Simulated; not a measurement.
# BN: two normal modes frozen in

A grid of calculations on BN (P6_3mc, No. 186; 4 atoms in the cell), to see where the energy is lowest and how it rises around there.

Computed with an electronic-structure code (DFT LDA, scalar-relativistic, plane waves, PAW, unless a step's input says otherwise).

7 further runs of the same task are left out: 7 set aside as unsound or not needed.

### Step 1. Starting point

Symmetry: P6_3mc, No. 186, hexagonal system. The conventional cell has a = 2.554 Å, b = 2.554 Å, c = 4.227 Å, α = 90.00°, β = 90.00°, γ = 120.00°. B (site symmetry 3m) has 4 N at 1.57 to 1.58 Å as nearest neighbours. N (site symmetry 3m) has 4 B at 1.57 to 1.58 Å as nearest neighbours.

As a file:

```cif
data_structure
_symmetry_space_group_name_H-M 'P 1'
_symmetry_Int_Tables_number 1
_cell_length_a 2.5539
_cell_length_b 2.5539
_cell_length_c 4.2269
_cell_angle_alpha 90.000
_cell_angle_beta 90.000
_cell_angle_gamma 120.000
_cell_volume 23.88
loop_
_atom_site_label
_atom_site_type_symbol
_atom_site_fract_x
_atom_site_fract_y
_atom_site_fract_z
_atom_site_occupancy
B1 B 0.66667 0.33333 0.99972 1
B2 B 0.33333 0.66667 0.49972 1
N1 N 0.66667 0.33333 0.62528 1
N2 N 0.33333 0.66667 0.12528 1
```

Source of the structure: the Materials Project (structure only).

### Step 2. Probe: one point at the start

input.yaml reads:

```yaml
crystal:
  lattice:
    - [2.5539396017, 0.0, 0.0]
    - [-1.2769698009, 2.2117765748, 0.0]
    - [0.0, 0.0, 4.226855]
  atoms:
    - { symbol: B, position: [0.66666667, 0.33333333, 0.999724] }
    - { symbol: B, position: [0.33333333, 0.66666667, 0.499724] }
    - { symbol: "N", position: [0.66666667, 0.33333333, 0.625276] }
    - { symbol: "N", position: [0.33333333, 0.66666667, 0.125276] }
basis:
  ecutwfc: 520.0
kpoints:
  mp_grid: { grid: [9, 9, 4] }
hamiltonian:
  xc: lda
  pseudopotentials: { kind: paw }
scf:
  occupations: { method: gaussian, width: 0.1 }
output:
  forces: true
  stress: true
  eigenvalues: true
```

Launch:

```bash
$ dft run input.yaml --threads 1 --pin off --max-ram 2048MiB --backend cpu --events-out ev --progress --plain --runs-dir out
```

Output (excerpt; [...] marks lines left out):

```text
Warning: RAYON_NUM_THREADS=1 ignored (pool sized by the plan → 1); use --threads N
[...]
Pseudopotentials: kind: paw
Pseudopotential: B, paw, valence charge 3, recommended cutoff 420 eV (normal), B.paw
Pseudopotential: N, paw, valence charge 5, recommended cutoff 420 eV (normal), N.paw
Functional definition: SPW92
[...]
Crystal: 4 atoms, lattice volume = 23.876 Å³
Basis set: ecut = 520 eV, 651 PW (Γ)
Bands: 12, of which v1, the nominal top of the filled ones, is band 8 counted from 1 (7 counted from 0)
Symmetry: 12 space group operations
Space group: P63mc (ITA 186), of the structure as read, at distance tolerance 2.9e-5 Å
k-points: 36 of 324 (time reversal used)
[...]
SCF converged after 6 iterations
Free energy (F): -1052.845165 eV
[...]
E sigma→0 (E₀):  -1052.845165 eV
Fermi energy:    13.406398 eV
[...]
--- Forces (eV/Å), atoms counted from 1 ---
  atom   1  B      0.00000000     0.00000000     0.02362417
  atom   2  B     -0.00000000    -0.00000000     0.02362417
  atom   3  N     -0.00000000    -0.00000000    -0.02361854
  atom   4  N      0.00000000     0.00000000    -0.02361854
[...]
--- Stress (GPa, compression-positive) ---
      -13.572208      -0.000000       0.000000
       -0.000000     -13.572208       0.000000
        0.000000       0.000000     -14.022992
  P = ⅓ Tr σ = -13.7225 GPa (-137.225 kbar)
--- Band table (eV; the first three rows and the last of 36) ---
  k-point 0: bands = ["-9.2197", "-5.0555", "0.0652", "8.8071", "8.8071", "10.6330", "10.9124", "10.9124", "19.1237", "19.1237", "19.3373", "20.3900"]
[...]
```

Run time: 2.4 s. Hardware: 1 thread of Arm Neoverse N1, shared host; peak memory 0.27 GiB.

The probe gives pressure -13.7 GPa, largest force 0.02 eV/Å, gap on this mesh 4.99 eV. With stress or forces this large, a rough relaxation on a coarse mesh goes ahead of the careful one.

### Step 3. Coarse relaxation

input.yaml, as its differences from that of step 2:

```diff
@@ -13,3 +13,3 @@
 kpoints:
-  mp_grid: { grid: [9, 9, 4] }
+  mp_grid: { grid: [9, 9, 6] }
 hamiltonian:
@@ -23 +23,6 @@
   eigenvalues: true
+relax:
+  adjacent_minimum: "off"
+  f_tol: 0.05
+  max_steps: 80
+  cell: { stress_tol: 0.5 }
```

Launch:

```bash
$ dft run input.yaml --threads 1 --pin off --max-ram 2048MiB --backend cpu --events-out ev --progress --plain --runs-dir out
```

Output:

```text
Warning: RAYON_NUM_THREADS=1 ignored (pool sized by the plan → 1); use --threads N
Engine: dft, aarch64-unknown-linux-gnu
[... 4 set-up lines as earlier in the session ...]
  exchange = slater_x
  correlation = pw_c
Crystal: 4 atoms, lattice volume = 23.876 Å³
Basis set: ecut = 520 eV, 651 PW (Γ)
Bands: 12, of which v1, the nominal top of the filled ones, is band 8 counted from 1 (7 counted from 0)
[... 2 set-up lines as earlier in the session ...]
k-points: 48 of 486 (time reversal used)
Non-local potential: B, projectors of the file, l = 0: 2, l = 1: 2, l = 2: 1
Non-local potential: N, projectors of the file, l = 0: 2, l = 1: 2, l = 2: 1
PAW form: soft (Blöchl's): semilocal exchange-correlation on the pseudo side does not see the compensation charge
PAW frozen core: B, regenerated for the run's functional, and the local potential with it (the file was generated under x = pbe(κ = 0.804, μ = 0.2195149727645171), c = pbe(β = 0.06672455060314922))
PAW frozen core: N, regenerated for the run's functional, and the local potential with it (the file was generated under x = pbe(κ = 0.804, μ = 0.2195149727645171), c = pbe(β = 0.06672455060314922))
PAW one-centre angular grid: B, 110 points (default); XC on 64 Gauss nodes
PAW one-centre angular grid: N, 110 points (default); XC on 64 Gauss nodes
Initial density: superposition of atomic densities (neutral atoms: chi_scale 0, normalization atom), corrected by the library's trained network
Initial wavefunctions: pseudopotential atomic-orbital guess
Functional: x = slater, c = lda
SCF iter   1: F=—  HF=-1052.850590 eV  |F-HF|=—  |Δ(HF+E_count)|=         —  Δρ=9.85e-3  dr2=1.75e-2  ethr=1.77e-3  ⟨swp⟩=4.8  Hψ=3013  notcnv=0
preconditioner: auto → none  [insulator: Δε(μ)=4.909 eV  Ē_g=17.319 eV  σ=0.100 eV  W_gap=1.00  n_scr=2 (ndim 8)  ℏωp=30.4 eV  f_vac=0.000  D(μ)=0.00/eV (n_scr^D=0)  ε∞_Penn≈4.1]
SCF iter   2: F=—  HF=-1052.845665 eV  |F-HF|=—  |Δ(HF+E_count)|=   4.92e-3  Δρ=4.08e-3  dr2=1.55e-3  ethr=1.10e-4  ⟨swp⟩=2.1  Hψ=1258  notcnv=0
SCF iter   3: F=—  HF=-1052.845182 eV  |F-HF|=—  |Δ(HF+E_count)|=   4.83e-4  Δρ=1.69e-3  dr2=2.09e-4  ethr=9.67e-6  ⟨swp⟩=2.2  Hψ=929  notcnv=0
SCF iter   4: F=—  HF=-1052.845121 eV  |F-HF|=—  |Δ(HF+E_count)|=   6.13e-5  Δρ=2.54e-4  dr2=4.27e-6  ethr=1.31e-6  ⟨swp⟩=1.0  Hψ=576  notcnv=0
SCF iter   5: F=—  HF=-1052.845120 eV  |F-HF|=—  |Δ(HF+E_count)|=   8.20e-7  Δρ=1.68e-5  dr2=2.64e-8  ethr=2.67e-8  ⟨swp⟩=2.3  Hψ=954  notcnv=0
SCF iter   6: F=-1052.845120 eV  HF=-1052.845120 eV  |F-HF|=7.71e-11  |Δ(HF+E_count)|=   3.22e-9  Δρ=2.02e-6  dr2=2.51e-10  ethr=1.65e-10  ⟨swp⟩=1.5  Hψ=1888  notcnv=0
SCF 1 converged in 6 iterations: F = -1052.845120 eV  dr2 = 2.51e-10
relax step   1: F+E_penalty+E_count = -1052.84511989 eV  Δ(F+E_penalty+E_count) = +0.000e0 eV  max|allowed force component| = 2.315e-2 eV/Å  Δτ_max = 0.0000 Å  P = -13.723 GPa  Ω = 23.876 Å³  (6 SCF iters, dr2 threshold 1.00e-7 eV, accepted)
Crystal: 4 atoms, lattice volume = 23.373 Å³
Basis set: ecut = 520 eV, 627 PW (Γ)
Initial density: handed on by an earlier stage of this run
Initial wavefunctions: those handed on with the density
iter 1 solved again at ethr=3.92e-5 eV; its pass at ethr=3.10e-3 eV (dr2=6.27e-3 eV) is discarded
SCF iter   1: F=—  HF=-1052.878597 eV  |F-HF|=—  |Δ(HF+E_count)|=         —  Δρ=5.46e-3  dr2=6.00e-3  ethr=3.92e-5  ⟨swp⟩=1.0  Hψ=3749  notcnv=0
preconditioner: auto → none  [insulator: Δε(μ)=5.023 eV  Ē_g=17.625 eV  σ=0.100 eV  W_gap=1.00  n_scr=2 (ndim 8)  ℏωp=30.7 eV  f_vac=0.000  D(μ)=0.00/eV (n_scr^D=0)  ε∞_Penn≈4.0]
SCF iter   2: F=—  HF=-1052.876473 eV  |F-HF|=—  |Δ(HF+E_count)|=   2.12e-3  Δρ=2.00e-3  dr2=6.93e-4  ethr=3.75e-5  ⟨swp⟩=2.1  Hψ=916  notcnv=0
SCF iter   3: F=—  HF=-1052.876237 eV  |F-HF|=—  |Δ(HF+E_count)|=   2.36e-4  Δρ=6.40e-4  dr2=8.39e-5  ethr=4.33e-6  ⟨swp⟩=2.7  Hψ=988  notcnv=0
SCF iter   4: F=—  HF=-1052.876211 eV  |F-HF|=—  |Δ(HF+E_count)|=   2.67e-5  Δρ=9.60e-5  dr2=7.42e-7  ethr=5.25e-7  ⟨swp⟩=2.9  Hψ=1069  notcnv=0
SCF iter   5: F=-1052.876211 eV  HF=-1052.876211 eV  |F-HF|=1.76e-9  |Δ(HF+E_count)|=   5.24e-8  Δρ=4.49e-6  dr2=3.15e-9  ethr=2.50e-9  ⟨swp⟩=5.2  Hψ=2694  notcnv=0
SCF 2 converged in 5 iterations: F = -1052.876211 eV  dr2 = 3.15e-9
relax step   2: F+E_penalty+E_count = -1052.87621072 eV  Δ(F+E_penalty+E_count) = -3.109e-2 eV  max|allowed force component| = 1.994e-3 eV/Å  Δτ_max = 0.0001 Å  P = -5.917 GPa  Ω = 23.373 Å³  energy of the carried Pulay correction = +3.001e-5 eV  (5 SCF iters, dr2 threshold 4.00e-7 eV, accepted)
Crystal: 4 atoms, lattice volume = 23.005 Å³
iter 1 solved again at ethr=2.23e-5 eV; its pass at ethr=3.10e-3 eV (dr2=3.57e-3 eV) is discarded
SCF iter   1: F=—  HF=-1052.884128 eV  |F-HF|=—  |Δ(HF+E_count)|=         —  Δρ=4.17e-3  dr2=3.42e-3  ethr=2.23e-5  ⟨swp⟩=1.0  Hψ=3700  notcnv=0
preconditioner: auto → none  [insulator: Δε(μ)=4.974 eV  Ē_g=17.803 eV  σ=0.100 eV  W_gap=1.00  n_scr=2 (ndim 8)  ℏωp=31.0 eV  f_vac=0.000  D(μ)=0.00/eV (n_scr^D=0)  ε∞_Penn≈4.0]
SCF iter   2: F=—  HF=-1052.882913 eV  |F-HF|=—  |Δ(HF+E_count)|=   1.21e-3  Δρ=1.51e-3  dr2=3.86e-4  ethr=2.14e-5  ⟨swp⟩=2.1  Hψ=922  notcnv=0
SCF iter   3: F=—  HF=-1052.882780 eV  |F-HF|=—  |Δ(HF+E_count)|=   1.33e-4  Δρ=4.83e-4  dr2=4.63e-5  ethr=2.41e-6  ⟨swp⟩=2.8  Hψ=996  notcnv=0
SCF iter   4: F=—  HF=-1052.882764 eV  |F-HF|=—  |Δ(HF+E_count)|=   1.60e-5  Δρ=7.16e-5  dr2=4.00e-7  ethr=2.90e-7  ⟨swp⟩=2.8  Hψ=1055  notcnv=0
SCF iter   5: F=-1052.882764 eV  HF=-1052.882764 eV  |F-HF|=8.39e-10  |Δ(HF+E_count)|=   2.55e-8  Δρ=3.26e-6  dr2=1.54e-9  ethr=2.50e-9  ⟨swp⟩=4.5  Hψ=2456  notcnv=0
SCF 3 converged in 5 iterations: F = -1052.882764 eV  dr2 = 1.54e-9
relax step   3: F+E_penalty+E_count = -1052.88276388 eV  Δ(F+E_penalty+E_count) = -6.553e-3 eV  max|allowed force component| = 8.627e-4 eV/Å  Δτ_max = 0.0003 Å  P = +0.309 GPa  Ω = 23.005 Å³  energy of the carried Pulay correction = +5.247e-5 eV  (5 SCF iters, dr2 threshold 4.00e-7 eV, accepted)
Initial wavefunctions: pseudopotential atomic-orbital guess (no wavefunctions were taken with the density)
iter 1 solved again at ethr=2.55e-8 eV; its pass at ethr=3.10e-3 eV (dr2=4.08e-6 eV) is discarded
SCF iter   1: F=—  HF=-1052.882718 eV  |F-HF|=—  |Δ(HF+E_count)|=         —  Δρ=1.95e-5  dr2=7.77e-9  ethr=2.55e-8  ⟨swp⟩=3.0  Hψ=4876  notcnv=0
preconditioner: auto → none  [insulator: Δε(μ)=4.926 eV  Ē_g=17.789 eV  σ=0.100 eV  W_gap=1.00  n_scr=2 (ndim 8)  ℏωp=31.0 eV  f_vac=0.000  D(μ)=0.00/eV (n_scr^D=0)  ε∞_Penn≈4.0]
SCF iter   2: F=—  HF=-1052.882718 eV  |F-HF|=—  |Δ(HF+E_count)|=   3.07e-7  Δρ=9.88e-6  dr2=1.86e-9  ethr=2.50e-11  ⟨swp⟩=3.7  Hψ=2697  notcnv=0
SCF iter   3: F=-1052.882718 eV  HF=-1052.882718 eV  |F-HF|=2.80e-10  |Δ(HF+E_count)|=   3.36e-9  Δρ=2.17e-6  dr2=4.61e-10  ethr=1.16e-11  ⟨swp⟩=1.9  Hψ=2002  notcnv=0
SCF 4 converged in 3 iterations: F = -1052.882718 eV  dr2 = 4.61e-10
relax step   4: F+E_penalty+E_count = -1052.88271795 eV  Δ(F+E_penalty+E_count) = +4.593e-5 eV  max|allowed force component| = 8.694e-4 eV/Å  Δτ_max = 0.0000 Å  P = +0.309 GPa  Ω = 23.005 Å³  stress off target by 4.18e-1 GPa  SCF on the basis re-selected at this cell (its energy is not comparable with the rows above)  (3 SCF iters)
basis re-selected at this cell: Δ(F+E_penalty+E_count) = +4.593e-5 eV, ΔP = +0.000 GPa vs the last step (what re-selecting the basis moved, of the pressure what is left beyond the Pulay correction that the steps carried, after the strain that the cell walked since its last selection, with what the two solves' SCF thresholds leave and, on support functions, any second-order correction that the steps lacked; it is no measure of the basis error at this ecutwfc). This SCF's stress stands 4.18e-1 GPa from its target on what of the cell is left free (relax.cell.stress_tol is 5.00e-1 GPa) and its largest allowed force component is 8.69e-4 eV/Å (relax.f_tol is 5.00e-2 eV/Å): within both
SCF converged after 3 iterations
Free energy (F): -1052.882718 eV
Harris-Foulkes:  -1052.882718 eV  (|F-HF|=2.80e-10)
Internal energy: -1052.882718 eV  (E = F + TS)
E sigma→0 (E₀):  -1052.882718 eV
Fermi energy:    13.986126 eV
--- Per-component energies (eV) ---
  E_band       = 54.374833
  E_kinetic    = 373.335904
  E_local      = -349.843475  (includes V_loc(G=0)·N_el)
  E_nonlocal   = 117.907804
  E_hartree    = 96.733033
  E_xc         = -185.899442
  E_vxc        = -232.097927  (∫ρ·V_xc dr)
  E_paw        = -383.137062  (= ΣΔE_a)
  E_vpaw       = -48.393876  (= ΣTr[D̂ρ^β])
  E_aug_tail   = 0.000019  (compensation charges beyond the density's cutoff)
  E_ewald      = -722.231257
  E_core_change = 0.251757  (= ΣΔE_core)
  E_smearing   = -0.000000  (= −TS)
  E_closure    = 0.000000  (closes the sum)
  Σ components = -1052.882718   (vs F -1052.882718, Δ=0.00e0)
--- Forces (eV/Å), atoms counted from 1 ---
  atom   1  B     -0.00000000     0.00000000     0.00086816
  atom   2  B      0.00000000     0.00000000     0.00086816
  atom   3  N      0.00000000     0.00000000    -0.00087061
  atom   4  N     -0.00000000    -0.00000000    -0.00087061
  max |Σ_I F_I| component: 4.89e-6 eV/Å
--- Stress (GPa, compression-positive) ---
        0.417612      -0.000000      -0.000000
       -0.000000       0.417612      -0.000000
       -0.000000      -0.000000       0.092342
  P = ⅓ Tr σ = 0.3092 GPa (3.092 kbar)
--- Band table (eV; the first three rows and the last of 48) ---
  k-point 0: bands = ["-9.0429", "-4.7050", "0.3187", "9.3366", "9.3366", "11.2253", "11.5230", "11.5230", "19.8844", "19.8844", "20.1523", "21.4610"]
  k-point 1: bands = ["-8.8726", "-5.3200", "1.2325", "9.4572", "9.4572", "10.3224", "11.3406", "11.3406", "20.0885", "20.0885", "20.5058", "21.4335"]
  k-point 2: bands = ["-8.3674", "-6.4717", "3.2582", "8.2131", "9.8010", "9.8010", "10.8773", "10.8773", "20.6549", "20.6549", "20.9931", "21.3575"]
  k-point 47: bands = ["-3.3366", "-3.3366", "2.5638", "2.5638", "3.4918", "3.4918", "8.3860", "8.3860", "21.0216", "21.0216", "21.6001", "21.6001"]
--- Relaxed structure (3 steps of the walk, 3 accepted, 1 SCFs on fresh bases) ---
  F+E_penalty+E_count = -1052.88271795 eV   max|allowed force component| = 8.694e-4 eV/Å   (the final SCF, on the basis selected at the relaxed cell)
  cell:  # Å, volume = 23.0048 Å³
    - [2.522411958346229, 2.8511148559483082e-11, 1.672571349208018e-34]
    - [-1.2612059791978059, 2.184472834723234, -1.6992154572979455e-34]
    - [2.7681612226082717e-34, -1.6491173241070552e-34, 4.174994027808205]
  atoms:
    - { symbol: B, position: [0.6666666666666667, 0.33333333333333337, 0.9996905228902555] }
    - { symbol: B, position: [0.33333333333333337, 0.6666666666666667, 0.49969052289025545] }
    - { symbol: N, position: [0.6666666666666667, 0.33333333333333337, 0.6253094771097447] }
    - { symbol: N, position: [0.33333333333333337, 0.6666666666666667, 0.12530947710974463] }
```

Wall time 16 s (1 thread of Arm Neoverse N1, shared host); peak memory 0.29 GiB.

Relaxation path:

| step | E - E(step 1) (eV/cell) | largest force component (eV/Å) | pressure (GPa) | volume (Å³) |
| --- | --- | --- | --- | --- |
| 1 | 0.0000 | 0.0232 | -13.72 | 23.88 |
| 2 | -0.0311 | 0.0020 | -5.92 | 23.37 |
| 3 | -0.0376 | 0.0009 | 0.31 | 23.00 |
| 4 | -0.0376 | 0.0009 | 0.31 | 23.00 |

Step 1 is the start. Step 4 repeats the geometry before it on a plane-wave basis chosen anew for that cell, so its energy need not be comparable with the rows above.

|  | before | after | change |
| --- | --- | --- | --- |
| a (Å) | 2.554 | 2.522 | -1.2 % |
| b (Å) | 2.554 | 2.522 | -1.2 % |
| c (Å) | 4.227 | 4.175 | -1.2 % |
| volume (Å³/atom) | 5.97 | 5.75 | -3.7 % |
| shortest distance (Å) | 1.567 | 1.548 | -1.2 % |
| space group (0.01 Å) | P6_3mc | P6_3mc | same |

Forces and stress were held to the start's 12 operations: a distortion of lower symmetry was not tested.

[end of part 1 of 4]
